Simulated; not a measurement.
**revPBE0-D4/x2c-TZVPPall (sfX2C) run of GeS (germanium sulfide)**

Wanted: a geometry optimisation of GeS (germanium sulfide). 

The calculation is run with an electronic-structure code.

7 further runs of the same task are left out: 3 for a known fault of the program, 4 set aside as unsound or not needed.

**Experimental background.**

Huber and Herzberg, Constants of Diatomic Molecules quotes, for the gas: bond length 2.01209 Å.

The results are compared with them further down.

### Step 1. Starting point

The species is GeS (2 atoms), meant as a singlet with charge 0. SMILES: `[S+]#[Ge-]`. The bond length is the measured one. The run starts from this shape.

Bond lengths: S1–Ge2 2.012 Å.

### Step 2. A geometry optimisation at revPBE0-D4/x2c-TZVPPall (sfX2C)

Input file molecule.yaml:

```yaml
crystal:
  periodic: [false, false, false]
  atoms:
    - {symbol: S, position_ang: [0.000000, 0.000000, 0.000000]}
    - {symbol: Ge, position_ang: [0.000000, 0.000000, 2.012086]}
basis:
  gaussian:
    orbitals: x2c-TZVPPall
relax:
  max_displacement: 0.3
hamiltonian:
  xc: {name: revPBE0}
  dispersion: d4
```

Launch:

```bash
dft run molecule.yaml --threads 1 --pin off --max-ram 2610MiB --events-out events.jsonl --progress --plain --runs-dir runs
```

What it wrote:

```text
Warning: RAYON_NUM_THREADS=1 ignored (pool sized by the plan → 1); use --threads N
The last accepted step is kept in runs//last_step.txt (removed where the run ends without a failure and the disk answers)
Functional definition: revPBE0
  name "revPBE0"
  parameter a = 0.25
  parameter kappa = 1.245
  parameter beta = 0.06672455060314922
  exchange = (1 - a)*pbe_x(kappa = kappa, mu = beta*pi^2/3) + a*exact_x
  correlation = pbe_c(beta = beta)
729 factors; their error is unknown
mean field evaluation 1: about -67969.8654 eV, gradient 2.8e1 eV
mean field evaluation 2: about -67953.5141 eV, gradient 7.6e1 eV
mean field evaluation 4: about -67971.9639 eV, gradient 3.2e0 eV
mean field evaluation 8: about -67971.9905 eV, gradient 4.6e-2 eV
mean field evaluation 16: about -67972.1559 eV, gradient 2.9e-6 eV
mean field -67972.15589423 eV, -2497.9306559309 hartree, gradient 2.8e-6 eV, S^2 0.000000; 0 other end points of the search recorded, 0 dependent functions left out
the calculation of the forces begins
reference -67972.15591802 eV, -2497.9306568051 hartree; 24, 24 occupied and 66, 66 virtual orbitals, 729 factors
relax step   1: F+E_penalty+E_count = -67972.27012691 eV  Δ(F+E_penalty+E_count) = +0.000e0 eV  max|allowed force component| = 1.266e-1 eV/Å  Δτ_max = 0.0000 Å  (28 SCF iters, accepted)
these checks for a lower state are left out or cut short: starts, cluster_reference, orbital_swaps, neighbouring_geometries, increment
729 factors; their error is unknown
mean field -67972.15614504 eV, -2497.9306651482 hartree, gradient 3.4e-5 eV, S^2 0.000000; 0 other end points of the search recorded, 0 dependent functions left out
the calculation of the forces begins
reference -67972.15616886 eV, -2497.9306660232 hartree; 24, 24 occupied and 66, 66 virtual orbitals, 729 factors
relax step   2: F+E_penalty+E_count = -67972.27034648 eV  Δ(F+E_penalty+E_count) = -2.196e-4 eV  max|allowed force component| = 5.821e-2 eV/Å  Δτ_max = 0.0033 Å  (27 SCF iters, accepted)
these checks for a lower state are left out or cut short: starts, cluster_reference, orbital_swaps, neighbouring_geometries, increment
729 factors; their error is unknown
mean field -67972.15619532 eV, -2497.9306669958 hartree, gradient 3.4e-5 eV, S^2 0.000000; 0 other end points of the search recorded, 0 dependent functions left out
the calculation of the forces begins
reference -67972.15621913 eV, -2497.9306678706 hartree; 24, 24 occupied and 66, 66 virtual orbitals, 729 factors
relax step   3: F+E_penalty+E_count = -67972.27040677 eV  Δ(F+E_penalty+E_count) = -6.029e-5 eV  max|allowed force component| = 2.012e-4 eV/Å  Δτ_max = 0.0010 Å  (27 SCF iters, accepted)
729 factors; their error is unknown
mean field evaluation 32: about -67969.8438 eV, gradient 2.8e1 eV
mean field -67972.15619532 eV, -2497.9306669958 hartree, gradient 3.4e-5 eV, S^2 0.000000; 1 other end points of the search recorded, 0 dependent functions left out
the calculation of the forces begins
reference -67972.15621913 eV, -2497.9306678706 hartree; 24, 24 occupied and 66, 66 virtual orbitals, 729 factors
Total energy: -67972.27043058 eV, -2497.9348650641 hartree
Relativity: scalar
Atom 0 at     0.000000    -0.000000    -0.002214 Å, force     0.000000     0.000000    -0.000201 eV/Å
Atom 1 at    -0.000000     0.000000     2.014300 Å, force    -0.000000    -0.000000     0.000201 eV/Å
Dipole moment:    -0.000000     0.000000     0.479014 e Å
```

Wall time 6 s (1 thread of Arm Neoverse V2, shared host).

The path in brief:

| step | energy from the first frame kept (eV) | largest force (eV/Å) |
| --- | --- | --- |
| 1 | 0.0000 | 0.1266 |
| 2 | -0.0002 | 0.0582 |
| 3 | -0.0003 | 0.0002 |

After the run. Bond lengths: S1–Ge2 2.017 Å.

### Step 3. Results

Level: revPBE0-D4/x2c-TZVPPall (sfX2C).

```
               quantity           value
total energy at the end  -2497.93487 Eh
          dipole moment          2.30 D
            bond length         2.017 Å
      dispersion energy   -11.02 kJ/mol
```

At the final geometry: Bond lengths: S1–Ge2 2.017 Å. The optimisation took 2 steps and changed the energy by -0.000 eV. The measured bond length is 2.012 Å (Huber and Herzberg, Constants of Diatomic Molecules); the computed value is 0.004 Å (0.2 %) too high.
